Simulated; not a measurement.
# BaSrYWO6: bonding charge in real space, part 3 of 4

For BaSrYWO6 at its listed geometry, this session asks how the density differs from that of free atoms, which states sit where, how the functional moves the density, how charge passes between sublattices and how compression changes the bonding charge.

DFT PBE+U, scalar-relativistic, plane waves, PAW. Earlier steps stand in the parts before.

### 5 The same cell with PBEsol+U

Contents of input.yaml:

```yaml
crystal:
  lattice:
    - [0.0, 4.23441905, 4.23441905]
    - [4.23441905, 0.0, 4.23441905]
    - [4.23441905, 4.23441905, 0.0]
  atoms:
    - { symbol: Ba, position: [0.25, 0.25, 0.25] }
    - { symbol: Sr, position: [0.75, 0.75, 0.75] }
    - { symbol: "Y", position: [0.5, 0.5, 0.5], spin: 0.01 }
    - { symbol: W, position: [0.0, 0.0, 0.0], spin: 0.49 }
    - { symbol: O, position: [0.76392592, 0.23607408, 0.23607408] }
    - { symbol: O, position: [0.23607408, 0.76392592, 0.76392592] }
    - { symbol: O, position: [0.76392592, 0.76392592, 0.23607408] }
    - { symbol: O, position: [0.23607408, 0.23607408, 0.76392592] }
    - { symbol: O, position: [0.23607408, 0.76392592, 0.23607408] }
    - { symbol: O, position: [0.76392592, 0.23607408, 0.76392592] }
magnetization:
  spin_polarized: true
basis:
  ecutwfc: 420
  fft_grid_basis: typed
kpoints:
  mp_grid: { grid: [6, 6, 6] }
hamiltonian:
  xc: pbesol
  hubbard: { sites: [{ species: W, l: d, u_eff: 6.2 }] }
  pseudopotentials: { kind: paw }
scf:
  occupations: { method: gaussian, width: 0.05 }
output:
  forces: true
  stress: true
  eigenvalues: true
  bader: true
  write_density: true
  volumetric_format: npy
  populations: true
```

The run is started by

```console
> dft run input.yaml --threads 2 --pin off --max-ram 4096MiB --backend cpu --events-out ev --progress --plain --runs-dir out
```

The program printed:

```text
Warning: RAYON_NUM_THREADS=2 ignored (pool sized by the plan → 2); use --threads N
Ba: projections on atomic orbitals take those of the free atom [Kr 4d10] 5s2 5p6 6s2, of charge +0.00 (hamiltonian.pseudopotentials.projection_atoms); the dataset's partial waves leave at most 9.7e-6 of an orbital's norm unspanned inside its sphere
Sr: projections on atomic orbitals take those of the free atom [Ar 3d10] 4s2 4p6 5s2, of charge +0.00 (hamiltonian.pseudopotentials.projection_atoms); the dataset's partial waves leave at most 2.8e-6 of an orbital's norm unspanned inside its sphere
Y: projections on atomic orbitals take those of the free atom [Ar 3d10] 4s2 4p6 4d1 5s2, of charge +0.00 (hamiltonian.pseudopotentials.projection_atoms); the dataset's partial waves leave at most 3.7e-6 of an orbital's norm unspanned inside its sphere
W: projections on atomic orbitals take those of the free atom [Kr 4d10 4f14] 5s2 5p6 5d4 6s2, of charge +0.00 (hamiltonian.pseudopotentials.projection_atoms); the dataset's partial waves leave at most 6.5e-5 of an orbital's norm unspanned inside its sphere
O: projections on atomic orbitals take those of the free atom [He] 2s2 2p4, of charge +0.00 (hamiltonian.pseudopotentials.projection_atoms); the dataset's partial waves leave at most 1.9e-8 of an orbital's norm unspanned inside its sphere
Engine: dft, aarch64-unknown-linux-gnu
Pseudopotentials: kind: paw
Pseudopotential: Ba, paw, valence charge 10, recommended cutoff 420 eV (normal), Ba.paw
Pseudopotential: Sr, paw, valence charge 10, recommended cutoff 420 eV (normal), Sr.paw
Pseudopotential: Y, paw, valence charge 11, recommended cutoff 420 eV (normal), Y.paw
Pseudopotential: W, paw, valence charge 14, recommended cutoff 420 eV (normal), W.paw
Pseudopotential: O, paw, valence charge 6, recommended cutoff 420 eV (normal), O.paw
Functional definition: PBEsol
  exchange = pbesol_x
  correlation = pbesol_c
Crystal: 10 atoms, lattice volume = 151.849 Å³
Basis set: ecut = 420 eV, 2975 PW (Γ), exchange–correlation on 90×90×90 points (8 copies of the dense FFT grid, shifted against one another)
Bands: 51, of which v1, the nominal top of the filled ones, is band 41 counted from 1 (40 counted from 0)
Symmetry: 24 space group operations
Space group: F-43m (ITA 216), of the structure as read, at distance tolerance 5.3e-5 Å
Magnetic group: BNS 216.74 (UNI 1576), of the structure as read, at distance tolerance 5.3e-5 Å
k-points: 16 of 216 (time reversal used)
Non-local potential: Ba, projectors of the file, l = 0: 3, l = 1: 2, l = 2: 2, l = 3: 2
Non-local potential: Sr, projectors of the file, l = 0: 3, l = 1: 2, l = 2: 2
Non-local potential: Y, projectors of the file, l = 0: 3, l = 1: 2, l = 2: 2, l = 3: 1
Non-local potential: W, projectors of the file, l = 0: 3, l = 1: 2, l = 2: 2, l = 3: 1
Non-local potential: O, projectors of the file, l = 0: 2, l = 1: 2, l = 2: 1
PAW form: soft (Blöchl's): semilocal exchange-correlation on the pseudo side does not see the compensation charge
PAW frozen core: Ba, regenerated for the run's functional, and the local potential with it (the file was generated under x = pbe(κ = 0.804, μ = 0.2195149727645171), c = pbe(β = 0.06672455060314922))
PAW frozen core: Sr, regenerated for the run's functional, and the local potential with it (the file was generated under x = pbe(κ = 0.804, μ = 0.2195149727645171), c = pbe(β = 0.06672455060314922))
PAW frozen core: Y, regenerated for the run's functional, and the local potential with it (the file was generated under x = pbe(κ = 0.804, μ = 0.2195149727645171), c = pbe(β = 0.06672455060314922))
PAW frozen core: W, regenerated for the run's functional, and the local potential with it (the file was generated under x = pbe(κ = 0.804, μ = 0.2195149727645171), c = pbe(β = 0.06672455060314922))
PAW frozen core: O, regenerated for the run's functional, and the local potential with it (the file was generated under x = pbe(κ = 0.804, μ = 0.2195149727645171), c = pbe(β = 0.06672455060314922))
PAW one-centre angular grid: Ba, 194 points (default); XC on 64 Gauss nodes
PAW one-centre angular grid: Sr, 110 points (default); XC on 64 Gauss nodes
PAW one-centre angular grid: Y, 590 points (default); XC on 64 Gauss nodes
PAW one-centre angular grid: W, 590 points (default); XC on 64 Gauss nodes
PAW one-centre angular grid: O, 110 points (default); XC on 64 Gauss nodes
Initial density: superposition of atomic densities (chi_scale 0.1, normalization cell, long waves kept (reshape's long-wave potential 0.01 eV rms))
Starting moments: Σ|m| = 0.5 μB on 2 of 10 sites
Initial wavefunctions: pseudopotential atomic-orbital guess
Functional: x = pbesol(κ = 0.804, μ = 0.12345679012345678), c = pbesol(β = 0.046)
SCF iter   1: F=—  HF=-26788.012421 eV  |F-HF|=—  |Δ(HF+E_count)|=         —  Δρ=5.24e-2 (↑5.24e-2 ↓4.32e-2)  dr2=4.45e1  dr2_m=6.94e-2  M=0.150 μB ∫|m|=0.278 μB  β_m=0.30  ethr=3.10e-3  ⟨swp⟩=14.7  Hψ=10049  notcnv=0  defer=1
preconditioner: auto → Kerker (q_TF=auto, 2.457 Å⁻¹)  [metal: Δε(μ)=0.015 eV  Ē_g=12.399 eV  σ=0.050 eV  W_gap=0.16  n_scr=26 (ndim 8)  ℏωp=23.5 eV  f_vac=0.000  D(μ)=3.63/eV (n_scr^D=14)]
spin=Collinear: Kerker preconditioning applied to the charge; magnetization (m = ρ↑ − ρ↓) channel mixes plain (no charge-response kernel on spin).
SCF iter   2: F=—  HF=-26783.056973 eV  |F-HF|=—  |Δ(HF+E_count)|=    4.96e0  Δρ=3.80e-2 (↑3.80e-2 ↓3.25e-2)  dr2=2.53e1  dr2_m=2.85e-2  M=0.255 μB ∫|m|=0.371 μB  β_m=0.30  ethr=3.10e-3  ⟨swp⟩=4.1  Hψ=3489  notcnv=0  defer=102
SCF iter   3: F=—  HF=-26778.331467 eV  |F-HF|=—  |Δ(HF+E_count)|=    4.73e0  Δρ=2.34e-2 (↑2.34e-2 ↓1.58e-2)  dr2=3.77e0  dr2_m=4.73e-2  M=0.745 μB ∫|m|=0.800 μB  β_m=0.30  ethr=3.10e-3  ⟨swp⟩=8.4  Hψ=7705  notcnv=0  defer=87
SCF iter   4: F=—  HF=-26777.916135 eV  |F-HF|=—  |Δ(HF+E_count)|=   4.15e-1  Δρ=1.31e-2 (↑1.31e-2 ↓8.07e-3)  dr2=6.19e-1  dr2_m=4.76e-2  M=0.900 μB ∫|m|=0.984 μB  β_m=1.00  ethr=3.10e-3  ⟨swp⟩=4.8  Hψ=3116  notcnv=0  defer=79
SCF iter   5: F=—  HF=-26778.076854 eV  |F-HF|=—  |Δ(HF+E_count)|=   1.61e-1  Δρ=7.90e-3 (↑5.78e-3 ↓7.90e-3)  dr2=7.41e-1  dr2_m=3.85e-3  M=1.000 μB ∫|m|=1.213 μB  β_m=1.00  ethr=7.64e-4  ⟨swp⟩=5.9  Hψ=4429  notcnv=0  defer=72
SCF iter   6: F=—  HF=-26777.977415 eV  |F-HF|=—  |Δ(HF+E_count)|=   9.94e-2  Δρ=3.75e-3 (↑2.34e-3 ↓3.75e-3)  dr2=4.18e-2  dr2_m=3.35e-3  M=1.000 μB ∫|m|=1.320 μB  β_m=0.30  ethr=7.64e-4  ⟨swp⟩=4.4  Hψ=3146  notcnv=0  defer=88
SCF iter   7: F=—  HF=-26778.023995 eV  |F-HF|=—  |Δ(HF+E_count)|=   4.66e-2  Δρ=2.95e-3 (↑2.95e-3 ↓1.59e-3)  dr2=2.00e-2  dr2_m=5.10e-3  M=1.000 μB ∫|m|=1.378 μB  β_m=0.30  ethr=5.17e-5  ⟨swp⟩=3.7  Hψ=3414  notcnv=0  defer=88
SCF iter   8: F=—  HF=-26778.056582 eV  |F-HF|=—  |Δ(HF+E_count)|=   3.26e-2  Δρ=1.88e-3 (↑1.80e-3 ↓1.88e-3)  dr2=3.85e-3  dr2_m=4.25e-3  M=1.000 μB ∫|m|=1.426 μB  β_m=0.30  ethr=2.47e-5  ⟨swp⟩=3.5  Hψ=3153  notcnv=0  defer=86
SCF iter   9: F=—  HF=-26778.077170 eV  |F-HF|=—  |Δ(HF+E_count)|=   2.06e-2  Δρ=2.05e-3 (↑2.05e-3 ↓1.51e-3)  dr2=2.57e-3  dr2_m=4.24e-3  M=1.000 μB ∫|m|=1.470 μB  β_m=0.30  ethr=4.75e-6  ⟨swp⟩=2.6  Hψ=2585  notcnv=0  defer=86
Mixer restart at iter 9: flushing history
spin-set hold released at iteration 9 (site moments contracting): the magnetisation degrees of freedom join the quasi-Newton model from the next iteration; the mixer history was flushed
[... 8 lines left out ...]
SCF 1 converged in 17 iterations: F = -26778.122540 eV  dr2 = 1.04e-8
Symmetry: 6 space group operations
k-points: 32 of 216 (time reversal used)
Initial density: read from a saved state, or passed on in memory by an earlier SCF of this step, an earlier step, the calling program or the single point that the run made first
Starting moments: Σ|m| = 0.5 μB on 2 of 10 sites; this step starts from the density that it was given
[... 1 line left out ...]
preconditioner: auto → Resta (q_TF=auto, 2.457 Å⁻¹)  ε∞=4.1  [insulator: Δε(μ)=1.972 eV  Ē_g=13.999 eV  σ=0.050 eV  W_gap=1.00  n_scr=26 (ndim 8)  ℏωp=24.7 eV  f_vac=0.001  D(μ)=0.00/eV (n_scr^D=0)  ε∞_Penn≈4.1]
spin=Collinear: Resta preconditioning applied to the charge; magnetization (m = ρ↑ − ρ↓) channel mixes plain (no charge-response kernel on spin).
[... 7 lines left out ...]
SCF 2 converged in 8 iterations: F = -26778.540268 eV  dr2 = 4.98e-9
Symmetry: 4 space group operations
k-points: 46 of 216 (time reversal used)
[... 1 line left out ...]
preconditioner: auto → Resta (q_TF=auto, 2.457 Å⁻¹)  ε∞=4.1  [insulator: Δε(μ)=1.575 eV  Ē_g=13.999 eV  σ=0.050 eV  W_gap=1.00  n_scr=26 (ndim 8)  ℏωp=24.7 eV  f_vac=0.001  D(μ)=0.00/eV (n_scr^D=0)  ε∞_Penn≈4.1]
spin=Collinear: Resta preconditioning applied to the charge; magnetization (m = ρ↑ − ρ↓) channel mixes plain (no charge-response kernel on spin).
[... 8 lines left out ...]
SCF iter  10: F=-26778.528817 eV  HF=-26778.528817 eV  |F-HF|=4.91e-10  |Δ(HF+E_count)|=    0.00e0  Δρ=4.67e-7 (↑4.67e-7 ↓3.68e-7)  dr2=6.34e-10  dr2_m=8.45e-11  M=1.000 μB ∫|m|=1.126 μB  ethr=1.00e-12  ⟨swp⟩=2.0  Hψ=14079  notcnv=0
SCF 3 converged in 10 iterations: F = -26778.528817 eV  dr2 = 6.34e-10
iter 1 solved again at ethr=2.48e-6 eV; its pass at ethr=3.10e-3 eV (dr2=2.01e-3 eV) is discarded
SCF iter   1: F=—  HF=-26778.540130 eV  |F-HF|=—  |Δ(HF+E_count)|=         —  Δρ=2.18e-6 (↑9.80e-7 ↓2.18e-6)  dr2=1.27e-8  dr2_m=1.44e-9  M=1.000 μB ∫|m|=1.130 μB  β_m=0.30  ethr=2.48e-6  ⟨swp⟩=3.0  Hψ=26368  notcnv=0
eigensolver tolerance schedule: the retry pair's looser diagonalisation over-reported the residual by 158122.05 of it (diagonalisation noise at an unbounded share of the residual, at the tolerance the schedule requests for it); recorded, not acted on — ethr = c·dr2/N_el stays at c = 1.0e-1
preconditioner: auto → Resta (q_TF=auto, 2.457 Å⁻¹)  ε∞=4.2  [insulator: Δε(μ)=1.211 eV  Ē_g=13.825 eV  σ=0.050 eV  W_gap=1.00  n_scr=26 (ndim 8)  ℏωp=24.7 eV  f_vac=0.001  D(μ)=0.00/eV (n_scr^D=0)  ε∞_Penn≈4.2]
spin=Collinear: Resta preconditioning applied to the charge; magnetization (m = ρ↑ − ρ↓) channel mixes plain (no charge-response kernel on spin).
SCF iter   2: F=—  HF=-26778.540268 eV  |F-HF|=—  |Δ(HF+E_count)|=   1.39e-4  Δρ=1.43e-6 (↑1.43e-6 ↓6.49e-7)  dr2=5.82e-9  dr2_m=4.25e-10  M=1.000 μB ∫|m|=1.130 μB  β_m=0.28  ethr=1.57e-11  ⟨swp⟩=11.6  Hψ=20571  notcnv=0
SCF iter   3: F=-26778.540268 eV  HF=-26778.540268 eV  |F-HF|=1.48e-9  |Δ(HF+E_count)|=  9.17e-10  Δρ=8.77e-7 (↑8.77e-7 ↓4.34e-7)  dr2=2.01e-9  dr2_m=3.20e-10  M=1.000 μB ∫|m|=1.130 μB  ethr=7.19e-12  ⟨swp⟩=1.7  Hψ=7245  notcnv=0
SCF 4 converged in 3 iterations: F = -26778.540268 eV  dr2 = 2.01e-9
Symmetry: 2 space group operations
k-points: 68 of 216 (time reversal used)
Initial wavefunctions: those read from a saved state, or passed on in memory by an earlier step or the calling program
iter 1 solved again at ethr=2.54e-12 eV; its pass at ethr=1.23e-6 eV (dr2=2.06e-9 eV) is discarded
SCF iter   1: F=—  HF=-26778.540268 eV  |F-HF|=—  |Δ(HF+E_count)|=         —  Δρ=8.85e-7 (↑8.85e-7 ↓4.35e-7)  dr2=2.05e-9  dr2_m=3.21e-10  M=1.000 μB ∫|m|=1.130 μB  ethr=2.54e-12  ⟨swp⟩=1.0  Hψ=29618  notcnv=0
spin=Collinear: Resta preconditioning applied to the charge; magnetization (m = ρ↑ − ρ↓) channel mixes plain (no charge-response kernel on spin).
SCF iter   2: F=—  HF=-26778.540269 eV  |F-HF|=—  |Δ(HF+E_count)|=   9.51e-7  Δρ=3.29e-5 (↑3.14e-5 ↓3.29e-5)  dr2=9.36e-6  dr2_m=1.04e-7  M=1.000 μB ∫|m|=1.130 μB  ethr=1.23e-6  ⟨swp⟩=1.0  Hψ=18904  notcnv=0
SCF iter   3: F=—  HF=-26778.540268 eV  |F-HF|=—  |Δ(HF+E_count)|=   1.34e-6  Δρ=5.37e-6 (↑4.63e-6 ↓5.37e-6)  dr2=1.28e-7  dr2_m=5.68e-9  M=1.000 μB ∫|m|=1.130 μB  ethr=1.31e-8  ⟨swp⟩=1.1  Hψ=14519  notcnv=0
SCF iter   4: F=-26778.540268 eV  HF=-26778.540268 eV  |F-HF|=8.26e-10  |Δ(HF+E_count)|=   3.86e-7  Δρ=4.50e-7 (↑3.24e-7 ↓4.50e-7)  dr2=9.37e-10  dr2_m=1.34e-11  M=1.000 μB ∫|m|=1.130 μB  ethr=1.23e-10  ⟨swp⟩=1.0  Hψ=14416  notcnv=0
an SCF along what the orbitals of the run's state read of its open shells (or to have them read: on a GPU, or by another smearing), with 22 of the crystal's symmetry operations given up (68 k-points in place of 16), reached no lower state that the run goes on to. This is no proof of a minimum
SCF converged after 3 iterations
Magnetization: 1.0000 μB (41.0000 up, 40.0000 down)
Absolute magnetization: 1.1359 μB (∫|ρ↑−ρ↓|, with the PAW one-centre terms)
Spin contamination: 0.0093 ħ² per cell (⟨S²⟩ above its minimum at these occupations)
Per-site moments (μB) at R_I (Å): [(0.004800837767125292, 1.2360596282522307), (0.00497295194289895, 1.2360596282522307), (0.008128280777571571, 0.9219976783353401), (0.48263289790512676, 0.8247001797896595), (-0.001918065979648066, 0.8247001797896597), (0.0013364833314204023, 0.8247001797896595), (0.0013364833314203836, 0.8247001797896595), (-0.0019180659796481038, 0.8247001797896597), (0.0013364833314204062, 0.8247001797896597), (-0.0019180659796481545, 0.8247001797896595)]
Free energy (F): -26778.540268 eV
Harris-Foulkes:  -26778.540268 eV  (|F-HF|=1.48e-9)
Internal energy: -26778.540268 eV  (E = F + TS)
E sigma→0 (E₀):  -26778.540268 eV
Fermi energy:    11.045101 eV
--- Per-component energies (eV) ---
  E_band       = -396.156035
  E_kinetic    = 2210.599969
  E_local      = -4648.678423  (includes V_loc(G=0)·N_el)
  E_nonlocal   = 601.550498
  E_hartree    = 1604.015783
  E_xc         = -1213.885877
  E_vxc        = -1296.514914  (∫ρ·V_xc dr)
  E_hubbard    = 5.970442  (on-site DFT+U / exact-exchange correction)
  E_vhub       = 0.297562  (the Hubbard potential's part of the band-sum identity)
  E_paw        = -19906.002816  (= ΣΔE_a)
  E_vpaw       = -471.457689  (= ΣTr[D̂ρ^β])
  E_aug_tail   = 0.014488  (compensation charges beyond the density's cutoff)
  E_ewald      = -5432.992405
  E_core_change = 0.868073  (= ΣΔE_core)
  E_smearing   = -0.000000  (= −TS)
  E_closure    = -0.000000  (closes the sum)
  Σ components = -26778.540268   (vs F -26778.540268, Δ=0.00e0)
--- Forces (eV/Å), atoms counted from 1 ---
  atom   1  Ba     0.03563483    -0.03563483     0.03563483
  atom   2  Sr    -0.02084925     0.02084925    -0.02084925
  atom   3  Y      0.01271387    -0.01271387     0.01271387
  atom   4  W     -0.01662771     0.01662771    -0.01662771
  atom   5  O     -0.21016135     0.13589302    -0.13589302
  atom   6  O      0.15937671    -0.15585939     0.15585939
  atom   7  O      0.15585939    -0.15585939     0.15937671
  atom   8  O     -0.13589302     0.13589302    -0.21016135
  atom   9  O      0.15585939    -0.15937671     0.15585939
  atom  10  O     -0.13589302     0.21016135    -0.13589302
  max |Σ_I F_I| component: 1.98e-5 eV/Å
--- Stress (GPa, compression-positive) ---
       -6.864965       0.997254      -0.997254
        0.997254      -6.864965       0.997254
       -0.997254       0.997254      -6.864965
  P = ⅓ Tr σ = -6.8650 GPa (-68.650 kbar)
--- Band table (eV; the first three rows and the last of 64) ---
  k-point 0 ↑: bands = ["-65.5337", "-30.4777", "-29.8941", "-29.8941", "-29.5233", "-24.7291", "-16.3909", "-11.0391", "-11.0391", "-11.0274", "-7.8935", "-7.2208", "-7.2208", "-6.7602", "-6.7602", "-6.7562", "-6.3579", "-6.3579", "-6.3475", "-1.8349", "-1.8001", "-1.8001", "4.0473", "4.4737", "4.7023", "4.7023", "5.6179", "5.6179", "6.9049", "6.9049", "6.9331", "7.8344", "7.8582", "7.8582", "8.4005", "8.4282", "8.4282", "8.8226", "8.8400", "8.8400", "9.5688", "11.6494", "11.6494", "13.3078", "13.5158", "13.5158", "14.6719", "14.6719", "14.7000", "15.1152", "15.3739"]
  k-point 1 ↑: bands = ["-65.5337", "-30.4777", "-29.8941", "-29.8941", "-29.5233", "-24.7288", "-16.3894", "-11.0504", "-11.0420", "-11.0311", "-7.8458", "-7.1893", "-7.1879", "-6.8039", "-6.7582", "-6.7537", "-6.3937", "-6.3871", "-6.3799", "-1.8031", "-1.7752", "-1.7075", "4.0287", "4.6499", "4.8359", "4.8370", "5.5520", "5.6499", "6.6675", "6.8245", "6.8503", "7.5810", "7.6022", "7.9094", "8.0645", "8.2408", "8.2671", "8.6844", "8.6987", "8.7725", "9.8315", "11.8371", "11.8794", "13.7267", "13.8007", "13.8126", "14.6557", "14.7925", "14.8064", "15.2604", "15.4182"]
  k-point 2 ↑: bands = ["-65.5337", "-30.4778", "-29.8941", "-29.8941", "-29.5233", "-24.7282", "-16.3864", "-11.0743", "-11.0479", "-11.0376", "-7.6925", "-7.1139", "-7.1089", "-7.0120", "-6.7601", "-6.7544", "-6.4713", "-6.4665", "-6.3649", "-1.7436", "-1.7248", "-1.5100", "3.9878", "5.0640", "5.1816", "5.1870", "5.5147", "5.7338", "6.1396", "6.5670", "6.5965", "7.1313", "7.1582", "7.3421", "8.0042", "8.0119", "8.0555", "8.4107", "8.4196", "8.6055", "10.2176", "12.2397", "12.2842", "14.4329", "14.4959", "14.5179", "14.7883", "14.7940", "14.8155", "15.6979", "15.7637"]
  k-point 31 ↓: bands = ["-65.1277", "-30.4670", "-29.4912", "-29.4911", "-28.7248", "-24.7235", "-16.3776", "-11.0611", "-11.0328", "-11.0177", "-7.7936", "-7.4474", "-7.0585", "-6.8927", "-6.8673", "-6.5694", "-6.4213", "-6.3744", "-6.1852", "-1.6005", "-1.5503", "-1.4581", "4.8520", "4.8644", "5.4670", "5.5633", "5.7121", "6.1708", "6.2246", "6.6389", "6.6721", "7.1349", "7.3197", "7.5783", "7.7821", "7.8071", "7.8500", "7.9000", "8.3716", "8.4373", "12.9493", "13.1772", "14.0197", "14.9814", "15.1067", "15.1827", "15.4220", "15.6327", "15.7258", "15.7760", "15.8898"]
Occupation matrices written to <dir>
--- Löwdin populations: 10 sites ---
  site symbol       q [e]    m [muB]
     0     Ba      8.2068     0.0066
     1     Sr      8.2620     0.0088
     2      Y     10.2378     0.0480
     3      W     12.2601     0.8965
     4      O      6.8775    -0.0013
     5      O      6.8789     0.0021
     6      O      6.8789     0.0021
     7      O      6.8775    -0.0013
     8      O      6.8789     0.0021
     9      O      6.8775    -0.0013
  spilling = 0.009435 (of n_electrons = 81.000000)
--- Bader charges: 10 sites ---
  site symbol  charge [e]  shift [e]    m [muB]
     0     Ba      1.5324     0.0000     0.0136
     1     Sr      1.6124     0.0000     0.0103
     2      Y      2.1216     0.0001     0.0220
     3      W      2.7912     0.0017     0.8193
     4      O     -1.3421     0.0003     0.0210
     5      O     -1.3438     0.0003     0.0239
     6      O     -1.3438     0.0003     0.0239
     7      O     -1.3421     0.0003     0.0210
     8      O     -1.3438     0.0003     0.0239
     9      O     -1.3421     0.0003     0.0210
  estimated error of the sums over rays = 2.9e-4 e
```

Run time: 20 min. Hardware: 2 threads of Arm Neoverse N1, shared host; peak memory 2.7 GiB.

Density with PBEsol+U less that of the base run, valid outside the PAW spheres.

The difference in a lattice plane of the grid's cell (edges 5.99 and 5.99 Å, at 0.236 of the third edge), which holds Ba and O.

Ten even steps from '0' (-37.72 × 10⁻³ e/Å³) to '9' (3.42 × 10⁻³ e/Å³):
```
999999999999999999999999
999878899999999877899999
998754578999999854578999
999631147999999851036899
999841026899999973003799
999974235899999987423689
999998667899999999866789
999999888999999999988899
999999999999999999999999
999999999999999999999999
998888899999999999999999
988888888999999999999999
988899988899999876789999
988999999889999753347899
998899999889999851004799
999889999988999974113689
999988999988999998655689
999998888888999999888899
999999988889999999999999
999999999999999999999999
```
Columns run along the first of these edges and rows up along the second, over one cell in 24 and 20 even steps from the bottom left corner. Atoms in the plane (fractional): Ba at (0.25, 0.25), O at (0.76, 0.24), O at (0.24, 0.76), O at (0.76, 0.76).

> What differs between the two levels of theory?

Bader charges are Ba +1.54, Sr +1.62, Y +2.14, W +2.83 and O −1.35 e with PBE+U and Ba +1.53, Sr +1.61, Y +2.12, W +2.79 and O −1.34 e with PBEsol+U.
The gap on the mesh is 1.34 eV with PBE+U and 1.21 eV with PBEsol+U.
The integrated |spin density| goes from 1.1 to 1.1 μB a cell.

(Continued in part 4 of 4.)
